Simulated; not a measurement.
# InH3 (triplet): wave-function methods side by side at distance In1–H2 = 2.753 Å, def2-SVP

Aim: climb from Hartree-Fock through coupled cluster and multireference methods for InH3 (triplet) at one geometry and basis, and see what each rung misses.

Computed with an electronic-structure code, Gaussian basis. Level: def2-SVP, core rule «outside noble gas», up to 9 orbitals frozen.

Plan: UHF; CCSD(T) on ROHF; CCSD(T) on UHF; BCCD(T) on ROHF; CISD; CCSDT(Q) on ROHF; CCSDT(Q) on UHF; CASSCF and MRCISD+Q, 4 electrons in 4 orbitals; CASSCF and NEVPT2, 4 electrons in 4 orbitals; CASSCF and MRCISD+Q, 6 electrons in 7 orbitals; CASSCF and NEVPT2, 6 electrons in 7 orbitals; Full CI.

32 further runs of the same task are left out: 6 for a known fault of the program, 20 that didn't finish, 6 set aside as unsound or not needed.

## (1) The geometry

The geometry derives from a PBE0/def2-TZVP stationary point (not a proven minimum). One bond is set to the value named and the two fragments are kept rigid. No spin-orbit coupling is included. Elements past krypton take def2 core potentials.

4 atoms, charge 0, spin multiplicity 3.

Atoms are counted from 1 here; the program's logs count them from 0.

Bond lengths: H3–H4 0.769 Å.

In the tables R marks a restricted open-shell determinant and U an unrestricted one; 'pair' is the active space of 4 electrons in 4 orbitals; 'valence' is the active space of 6 electrons in 7 orbitals; energies count from the table's Hartree-Fock row.

## (2) UHF

File in.yaml:

```yaml
crystal:
  periodic: [false, false, false]
  atoms:
    - {symbol: In, position_ang: [0.000000, 0.025453, -0.037308]}
    - {symbol: H, position_ang: [0.000000, -2.702209, -0.409957]}
    - {symbol: H, position_ang: [0.384545, -0.098621, 2.329896]}
    - {symbol: H, position_ang: [-0.384545, -0.098621, 2.329896]}
basis:
  gaussian: {orbitals: def2-SVP}
magnetization: {spin_polarized: true, initial_magnetization: 2}
hamiltonian: {xc: hf}
output: {orbitals: {seedname: orbitals}}
```

On the command line:

```sh
> dft run in.yaml --threads 1 --pin off --events-out ev --progress --plain --max-ram 2393MiB
```

The program printed:

```text
Functional definition: HF
  name "HF"
  cite "Fock, Z. Phys. 61, 126 (1930) doi:10.1007/BF01340294"
  parent pbe
  exchange = exact_x
  correlation = 0
494 factors; integrals over basis functions are off by at most 5.9e-4 eV
mean field evaluation 1: about -5191.5706 eV, gradient 6.3e0 eV
mean field evaluation 2: about -5191.5935 eV, gradient 6.2e0 eV
mean field evaluation 4: about -5192.5489 eV, gradient 9.2e-1 eV
mean field evaluation 8: about -5192.5738 eV, gradient 4.3e-4 eV
mean field evaluation 16: about -5192.3106 eV, gradient 8.0e-1 eV
mean field evaluation 32: about -5189.9946 eV, gradient 9.0e0 eV
mean field evaluation 64: about -5191.5829 eV, gradient 5.8e-1 eV
mean field evaluation 96: about -5190.6266 eV, gradient 1.6e-1 eV
mean field -5192.57382513 eV, -190.8235684204 hartree, gradient 3.4e-5 eV, S^2 2.038578; 4 other end points of the search recorded, 0 dependent functions left out
reference -5192.57382513 eV, -190.8235684204 hartree; 13, 11 occupied and 28, 30 virtual orbitals, 494 factors
Total energy: -5192.57382513 eV, -190.8235684204 hartree
```

Wall time 4 s (1 thread of AMD EPYC, shared host).

From the report: ⟨S²⟩ of the determinant 2.039 (pure triplet: 2.00).

## (3) CCSD(T) on ROHF

in.yaml: that of step 2 with these lines changed.

```diff
@@ -9,4 +9,3 @@
   gaussian: {orbitals: def2-SVP}
-magnetization: {spin_polarized: true, initial_magnetization: 2}
-hamiltonian: {xc: hf}
-output: {orbitals: {seedname: orbitals}}
+magnetization: {spin_polarized: false, initial_magnetization: 2}
+correlation: {method: ccsd_t, electrons: outside_noble_gas}
```

The command is unchanged.

The program printed, shortened:

```text
Functional definition: HF
  name "HF"
  cite "Fock, Z. Phys. 61, 126 (1930) doi:10.1007/BF01340294"
  parent pbe
[...]
494 factors; integrals over basis functions are off by at most 5.9e-4 eV
[...]
mean field -5192.46753577 eV, -190.8196623588 hartree, gradient 2.0e-6 eV, S^2 2.000000; 10 other end points of the search recorded, 0 dependent functions left out
[...]
determinant -5192.46753577 eV, -190.8196623588 hartree, with singles and doubles -5194.68725573 eV, -190.9012355626 hartree
determinant -5191.68721079 eV, -190.7909859447 hartree, with singles and doubles -5193.85884375 eV, -190.8707919838 hartree
determinant -5191.20325385 eV, -190.7732008549 hartree, with singles and doubles -5193.48653684 eV, -190.8571099571 hartree
9 core orbitals not correlated: weight in the atoms' cores, before any rotation towards them, 0.999 or more for the frozen orbitals, at most 0.002 for the correlated occupied ones
reference -5192.46753577 eV, -190.8196623588 hartree; 4, 2 occupied and 28, 30 virtual orbitals, 494 factors
second order -1.56689966 eV of doubles, -0.04779845 eV of singles
cycle   1  -2.19622823 eV  change   -8.2e-2 eV  update   1.5e-2
[...]
cycle  11  -2.20427715 eV  change    5.3e-7 eV  update   4.7e-6
perturbative correction -0.02799383 eV, -0.0010287541 hartree
Total energy: -5194.69980675 eV, -190.9016968041 hartree
```

Run time: 12 s. Hardware: 1 thread of AMD EPYC, shared host.

From the report: correlation -2.2323 eV; T1 0.032; largest double amplitude 0.10.

## (4) CCSD(T) on UHF

in.yaml: that of step 3 with these lines changed.

```diff
@@ -9,3 +9,3 @@
   gaussian: {orbitals: def2-SVP}
-magnetization: {spin_polarized: false, initial_magnetization: 2}
+magnetization: {spin_polarized: true, initial_magnetization: 2}
 correlation: {method: ccsd_t, electrons: outside_noble_gas}
```

Launched as before.

The program printed, shortened:

```text
Functional definition: HF
  name "HF"
  cite "Fock, Z. Phys. 61, 126 (1930) doi:10.1007/BF01340294"
  parent pbe
[...]
494 factors; integrals over basis functions are off by at most 5.9e-4 eV
[...]
mean field -5192.57382513 eV, -190.8235684204 hartree, gradient 2.5e-6 eV, S^2 2.038578; 12 other end points of the search recorded, 0 dependent functions left out
determinant -5192.57382513 eV, -190.8235684204 hartree, with singles and doubles -5194.69537448 eV, -190.9015339213 hartree
determinant -5191.74226190 eV, -190.7930090354 hartree, with singles and doubles -5193.86614939 eV, -190.8710604611 hartree
determinant -5191.29289645 eV, -190.7764951597 hartree, with singles and doubles -5193.49863221 eV, -190.8575544538 hartree
determinant -5190.62949828 eV, -190.7521157269 hartree, with singles and doubles -5191.92089153 eV, -190.7995735535 hartree
determinant -5190.59917020 eV, -190.7510011905 hartree, with singles and doubles -5192.91178998 eV, -190.8359883998 hartree
9 core orbitals not correlated: weight in the atoms' cores, before any rotation towards them, 0.998 or more for the frozen orbitals, at most 0.002 for the correlated occupied ones
reference -5192.57382513 eV, -190.8235684204 hartree; 4, 2 occupied and 28, 30 virtual orbitals, 494 factors
second order -1.51722722 eV of doubles, -0.00000000 eV of singles
cycle   1  -2.09797297 eV  change   -8.2e-2 eV  update   1.6e-2
[...]
cycle  10  -2.10638988 eV  change   -8.5e-7 eV  update   7.1e-6
perturbative correction -0.02639121 eV, -0.0009698591 hartree
Total energy: -5194.70660622 eV, -190.9019466800 hartree
```

Run time: 9.5 s. Hardware: 1 thread of AMD EPYC, shared host.

From the report: ⟨S²⟩ of the determinant 2.039 (pure triplet: 2.00); correlation -2.1328 eV; T1 0.019; largest double amplitude 0.10.

## (5) BCCD(T) on ROHF

in.yaml: that of step 4 with these lines changed.

```diff
@@ -9,3 +9,3 @@
   gaussian: {orbitals: def2-SVP}
-magnetization: {spin_polarized: true, initial_magnetization: 2}
-correlation: {method: ccsd_t, electrons: outside_noble_gas}
+magnetization: {spin_polarized: false, initial_magnetization: 2}
+correlation: {method: bccd_t, electrons: outside_noble_gas}
```

Same command.

The program printed, shortened:

```text
Functional definition: HF
  name "HF"
  cite "Fock, Z. Phys. 61, 126 (1930) doi:10.1007/BF01340294"
  parent pbe
[...]
494 factors; integrals over basis functions are off by at most 5.9e-4 eV
[...]
mean field -5192.46753577 eV, -190.8196623588 hartree, gradient 2.0e-6 eV, S^2 2.000000; 10 other end points of the search recorded, 0 dependent functions left out
[...]
determinant -5192.46753577 eV, -190.8196623588 hartree, with singles and doubles -5194.68725573 eV, -190.9012355626 hartree
determinant -5191.68721079 eV, -190.7909859447 hartree, with singles and doubles -5193.85884375 eV, -190.8707919838 hartree
determinant -5191.20325385 eV, -190.7732008549 hartree, with singles and doubles -5193.48653684 eV, -190.8571099571 hartree
9 core orbitals not correlated: weight in the atoms' cores, before any rotation towards them, 0.999 or more for the frozen orbitals, at most 0.002 for the correlated occupied ones
reference -5192.46753577 eV, -190.8196623588 hartree; 4, 2 occupied and 28, 30 virtual orbitals, 494 factors
second order -1.56689966 eV of doubles, -0.04779845 eV of singles
cycle   1  -2.20316390 eV  change   -8.9e-2 eV  update   1.6e-2
[...]
cycle  12  -2.20453567 eV  change   -3.7e-6 eV  update   4.2e-6
perturbative correction -0.02774768 eV, -0.0010197084 hartree
Total energy: -5194.69981913 eV, -190.9016972589 hartree
```

It took 12 s on 1 thread of AMD EPYC, shared host.

From the report: correlation -2.2323 eV; largest double amplitude 0.10.

## (6) CISD

in.yaml: that of step 5 with these lines changed.

```diff
@@ -10,2 +10,2 @@
 magnetization: {spin_polarized: false, initial_magnetization: 2}
-correlation: {method: bccd_t, electrons: outside_noble_gas}
+correlation: {active_space: {ras: {orbitals: [2, 2, 28], electrons: 6, max_holes: 2, max_particles: 2}, fixed_orbitals: true}}
```

Same command.

The program printed:

```text
Functional definition: HF
  name "HF"
  cite "Fock, Z. Phys. 61, 126 (1930) doi:10.1007/BF01340294"
  parent pbe
  exchange = exact_x
  correlation = 0
494 factors; integrals over basis functions are off by at most 5.9e-4 eV
mean field evaluation 1: about -5191.4937 eV, gradient 6.9e0 eV
mean field evaluation 2: about -5191.5151 eV, gradient 6.8e0 eV
mean field evaluation 4: about -5192.4572 eV, gradient 1.0e0 eV
mean field evaluation 8: about -5192.4670 eV, gradient 1.9e-1 eV
mean field evaluation 16: about -5191.4206 eV, gradient 3.5e0 eV
mean field evaluation 32: about -5191.6872 eV, gradient 6.3e-4 eV
mean field evaluation 64: about -5192.4007 eV, gradient 9.7e-1 eV
mean field evaluation 96: about -5191.6738 eV, gradient 4.0e-1 eV
mean field -5192.46753577 eV, -190.8196623588 hartree, gradient 2.0e-6 eV, S^2 2.000000; 9 other end points of the search recorded, 0 dependent functions left out
reference -5192.46753577 eV, -190.8196623588 hartree; 13, 11 occupied and 28, 30 virtual orbitals, 494 factors
state -5194.59716767 eV, -190.8979248873 hartree
Total energy: -5194.59716767 eV, -190.8979248873 hartree
```

Wall time 5.5 s (1 thread of AMD EPYC, shared host).

From the report: 15,862 determinants.

## (7) CCSDT(Q) on ROHF

in.yaml: that of step 6 with these lines changed.

```diff
@@ -10,2 +10,2 @@
 magnetization: {spin_polarized: false, initial_magnetization: 2}
-correlation: {active_space: {ras: {orbitals: [2, 2, 28], electrons: 6, max_holes: 2, max_particles: 2}, fixed_orbitals: true}}
+correlation: {method: ccsdt_q, electrons: outside_noble_gas}
```

Launched as before.

The program printed, shortened:

```text
Functional definition: HF
  name "HF"
  cite "Fock, Z. Phys. 61, 126 (1930) doi:10.1007/BF01340294"
  parent pbe
[...]
865 factors; integrals over basis functions are off by at most 1.6e-7 eV
[...]
mean field -5192.46757922 eV, -190.8196639555 hartree, gradient 2.2e-6 eV, S^2 2.000000; 10 other end points of the search recorded, 0 dependent functions left out
[...]
determinant -5192.46757922 eV, -190.8196639555 hartree, with singles and doubles -5194.68729933 eV, -190.9012371649 hartree
determinant -5191.68725974 eV, -190.7909877436 hartree, with singles and doubles -5193.85889127 eV, -190.8707937300 hartree
determinant -5191.20330949 eV, -190.7732028999 hartree, with singles and doubles -5193.48659013 eV, -190.8571119155 hartree
9 core orbitals not correlated: weight in the atoms' cores, before any rotation towards them, 0.999 or more for the frozen orbitals, at most 0.002 for the correlated occupied ones
reference -5192.46757922 eV, -190.8196639555 hartree; 4, 2 occupied and 28, 30 virtual orbitals, 865 factors
second order -1.56690441 eV of doubles, -0.04779820 eV of singles
cycle   1  -2.00740263 eV  change   -3.9e-1 eV  update   6.2e-2
[...]
cycle  19  -2.24302984 eV  change    2.5e-7 eV  update   2.0e-7
perturbative correction -0.00052459 eV, -0.0000192782 hartree
Total energy: -5194.71113365 eV, -190.9021130598 hartree
```

It took 29 s on 1 thread of AMD EPYC, shared host.

From the report: correlation -2.2436 eV; T1 0.033; largest double amplitude 0.10.

## (8) CCSDT(Q) on UHF

in.yaml: that of step 7 with these lines changed.

```diff
@@ -9,3 +9,3 @@
   gaussian: {orbitals: def2-SVP}
-magnetization: {spin_polarized: false, initial_magnetization: 2}
+magnetization: {spin_polarized: true, initial_magnetization: 2}
 correlation: {method: ccsdt_q, electrons: outside_noble_gas}
```

Same command.

The program printed, shortened:

```text
Functional definition: HF
  name "HF"
  cite "Fock, Z. Phys. 61, 126 (1930) doi:10.1007/BF01340294"
  parent pbe
[...]
865 factors; integrals over basis functions are off by at most 1.6e-7 eV
[...]
mean field -5192.57386765 eV, -190.8235699830 hartree, gradient 2.8e-6 eV, S^2 2.038577; 12 other end points of the search recorded, 0 dependent functions left out
determinant -5192.57386765 eV, -190.8235699830 hartree, with singles and doubles -5194.69541816 eV, -190.9015355262 hartree
determinant -5191.74231168 eV, -190.7930108651 hartree, with singles and doubles -5193.86619656 eV, -190.8710621947 hartree
determinant -5191.29295047 eV, -190.7764971451 hartree, with singles and doubles -5193.49868292 eV, -190.8575563176 hartree
determinant -5190.62952717 eV, -190.7521167883 hartree, with singles and doubles -5191.92091887 eV, -190.7995745582 hartree
determinant -5190.59919894 eV, -190.7510022464 hartree, with singles and doubles -5192.92709427 eV, -190.8365508219 hartree
9 core orbitals not correlated: weight in the atoms' cores, before any rotation towards them, 0.998 or more for the frozen orbitals, at most 0.002 for the correlated occupied ones
reference -5192.57386765 eV, -190.8235699830 hartree; 4, 2 occupied and 28, 30 virtual orbitals, 865 factors
second order -1.51723236 eV of doubles, -0.00000000 eV of singles
cycle   1  -1.89805612 eV  change   -3.8e-1 eV  update   6.2e-2
[...]
cycle  19  -2.14331525 eV  change    2.1e-7 eV  update   2.9e-7
perturbative correction -0.00050614 eV, -0.0000186003 hartree
Total energy: -5194.71768904 eV, -190.9023539660 hartree
```

Run time: 25 s. Hardware: 1 thread of AMD EPYC, shared host.

From the report: ⟨S²⟩ of the determinant 2.039 (pure triplet: 2.00); correlation -2.1438 eV; T1 0.020; largest double amplitude 0.10.

## (9) CASSCF and MRCISD+Q, 4 electrons in 4 orbitals

in.yaml: that of step 8 with these lines changed.

```diff
@@ -9,3 +9,3 @@
   gaussian: {orbitals: def2-SVP}
-magnetization: {spin_polarized: true, initial_magnetization: 2}
-correlation: {method: ccsdt_q, electrons: outside_noble_gas}
+magnetization: {spin_polarized: false, initial_magnetization: 2}
+correlation: {method: fic_mrcisd_q, electrons: outside_noble_gas, active_space: {window: {electrons: 4, orbitals: 4}}}
```

The command is unchanged.

The program printed, shortened:

```text
Functional definition: HF
  name "HF"
  cite "Fock, Z. Phys. 61, 126 (1930) doi:10.1007/BF01340294"
  parent pbe
[...]
494 factors; integrals over basis functions are off by at most 5.9e-4 eV
[...]
mean field -5192.46753577 eV, -190.8196623588 hartree, gradient 2.0e-6 eV, S^2 2.000000; 9 other end points of the search recorded, 0 dependent functions left out
reference -5192.46753577 eV, -190.8196623588 hartree; 13, 11 occupied and 28, 30 virtual orbitals, 494 factors
state -5192.96159237 eV, -190.8378186038 hartree
contracted CI cycle   1: correlation 0.00000000 eV, 0.0000000000 hartree, residual 8.24e0 eV
contracted CI cycle   2: correlation -1.57466030 eV, -0.0578676987 hartree, residual 1.70e0 eV
contracted CI cycle   3: correlation -1.64953668 eV, -0.0606193551 hartree, residual 6.51e-1 eV
[...]
contracted CI cycle   2: correlation -1.72743238 eV, -0.0634819692 hartree, residual 1.79e0 eV
contracted CI cycle   3: correlation -1.79564959 eV, -0.0659889053 hartree, residual 4.50e-1 eV
contracted CI cycle   4: correlation -1.80086507 eV, -0.0661805708 hartree, residual 1.59e-1 eV
contracted CI cycle   5: correlation -1.80148788 eV, -0.0662034586 hartree, residual 5.23e-2 eV
contracted CI cycle   6: correlation -1.80154952 eV, -0.0662057237 hartree, residual 1.57e-2 eV
contracted CI cycle   7: correlation -1.80155457 eV, -0.0662059093 hartree, residual 4.47e-3 eV
contracted CI cycle   8: correlation -1.80155506 eV, -0.0662059274 hartree, residual 1.56e-3 eV
contracted CI cycle   9: correlation -1.80155512 eV, -0.0662059294 hartree, residual 5.08e-4 eV
state -5192.82735198 eV, -190.8328853606 hartree; corrected -5194.72640179 eV, -190.9026741539 hartree
state -5192.96159237 eV, -190.8378186038 hartree; corrected -5194.74684302 eV, -190.9034253551 hartree
Total energy: -5194.74684302 eV, -190.9034253551 hartree
```

Run time: 9.1 s. Hardware: 1 thread of AMD EPYC, shared host.

From the report: 16 determinants; active occupations 1.98, 1.00, 1.00, 0.02.

## (10) CASSCF and NEVPT2, 4 electrons in 4 orbitals

in.yaml: that of step 9 with these lines changed.

```diff
@@ -10,2 +10,2 @@
 magnetization: {spin_polarized: false, initial_magnetization: 2}
-correlation: {method: fic_mrcisd_q, electrons: outside_noble_gas, active_space: {window: {electrons: 4, orbitals: 4}}}
+correlation: {method: sc_nevpt2, electrons: outside_noble_gas, active_space: {window: {electrons: 4, orbitals: 4}}}
```

The command is unchanged.

The program printed, shortened:

```text
Functional definition: HF
  name "HF"
  cite "Fock, Z. Phys. 61, 126 (1930) doi:10.1007/BF01340294"
  parent pbe
[...]
494 factors; integrals over basis functions are off by at most 5.9e-4 eV
[...]
mean field -5192.46753577 eV, -190.8196623588 hartree, gradient 2.0e-6 eV, S^2 2.000000; 9 other end points of the search recorded, 0 dependent functions left out
reference -5192.46753577 eV, -190.8196623588 hartree; 13, 11 occupied and 28, 30 virtual orbitals, 494 factors
state -5192.96159237 eV, -190.8378186038 hartree
state -5192.96159237 eV, -190.8378186038 hartree; corrected -5194.12469510 eV, -190.8805618406 hartree
state -5192.82735198 eV, -190.8328853606 hartree
state -5192.82735198 eV, -190.8328853606 hartree; corrected -5194.16544361 eV, -190.8820593208 hartree
state -5192.82735198 eV, -190.8328853606 hartree; corrected -5194.16544361 eV, -190.8820593208 hartree
the orbitals are reached from a further start. From the first start the search ends at -5192.96158707 eV, -190.8378184091 hartree
WARN: the results are in doubt because another end's mean lies 0.134 eV lower, and its corrected mean 0.041 eV higher
Total energy: -5194.16544361 eV, -190.8820593208 hartree
In doubt: another end's mean lies 0.134 eV lower, and its corrected mean 0.041 eV higher
```

Run time: 7.5 s. Hardware: 1 thread of AMD EPYC, shared host.

From the report: 18 determinants; active occupations 1.94, 1.00, 1.00, 0.06. The program marks this result as in doubt; its last lines say why.

## (11) CASSCF and MRCISD+Q, 6 electrons in 7 orbitals

in.yaml: that of step 10 with these lines changed.

```diff
@@ -10,2 +10,2 @@
 magnetization: {spin_polarized: false, initial_magnetization: 2}
-correlation: {method: sc_nevpt2, electrons: outside_noble_gas, active_space: {window: {electrons: 4, orbitals: 4}}}
+correlation: {method: fic_mrcisd_q, electrons: outside_noble_gas, active_space: {window: {electrons: 6, orbitals: 7}, shells: [{species: H, l: s, shell: 1}, {species: In, l: s, shell: 5}, {species: In, l: p, shell: 5}]}}
```

Launched as before.

The program printed, shortened:

```text
Functional definition: HF
  name "HF"
  cite "Fock, Z. Phys. 61, 126 (1930) doi:10.1007/BF01340294"
  parent pbe
[...]
865 factors; integrals over basis functions are off by at most 1.6e-7 eV
[...]
mean field -5192.46757922 eV, -190.8196639555 hartree, gradient 2.2e-6 eV, S^2 2.000000; 9 other end points of the search recorded, 0 dependent functions left out
reference -5192.46757922 eV, -190.8196639555 hartree; 13, 11 occupied and 28, 30 virtual orbitals, 865 factors
state -5193.57123571 eV, -190.8602225835 hartree
contracted CI cycle   1: correlation 0.00000000 eV, 0.0000000000 hartree, residual 7.46e0 eV
contracted CI cycle   2: correlation -1.04781458 eV, -0.0385064757 hartree, residual 1.47e0 eV
contracted CI cycle   3: correlation -1.09035434 eV, -0.0400697829 hartree, residual 3.49e-1 eV
contracted CI cycle   4: correlation -1.09270596 eV, -0.0401562035 hartree, residual 8.72e-2 eV
contracted CI cycle   5: correlation -1.09286305 eV, -0.0401619762 hartree, residual 2.50e-2 eV
contracted CI cycle   6: correlation -1.09287372 eV, -0.0401623686 hartree, residual 6.72e-3 eV
contracted CI cycle   7: correlation -1.09287455 eV, -0.0401623991 hartree, residual 1.97e-3 eV
contracted CI cycle   8: correlation -1.09287462 eV, -0.0401624016 hartree, residual 6.17e-4 eV
state -5193.57123571 eV, -190.8602225835 hartree; corrected -5194.69929975 eV, -190.9016781722 hartree
Total energy: -5194.69929975 eV, -190.9016781722 hartree
Checks for a lower state left out: starts, orbital_swaps
```

Run time: 10 s. Hardware: 1 thread of AMD EPYC, shared host.

From the report: 600 determinants; active occupations 1.98, 1.92, 1.00, 1.00, 0.05, 0.03, 0.02.

[end of part 1 of 2]
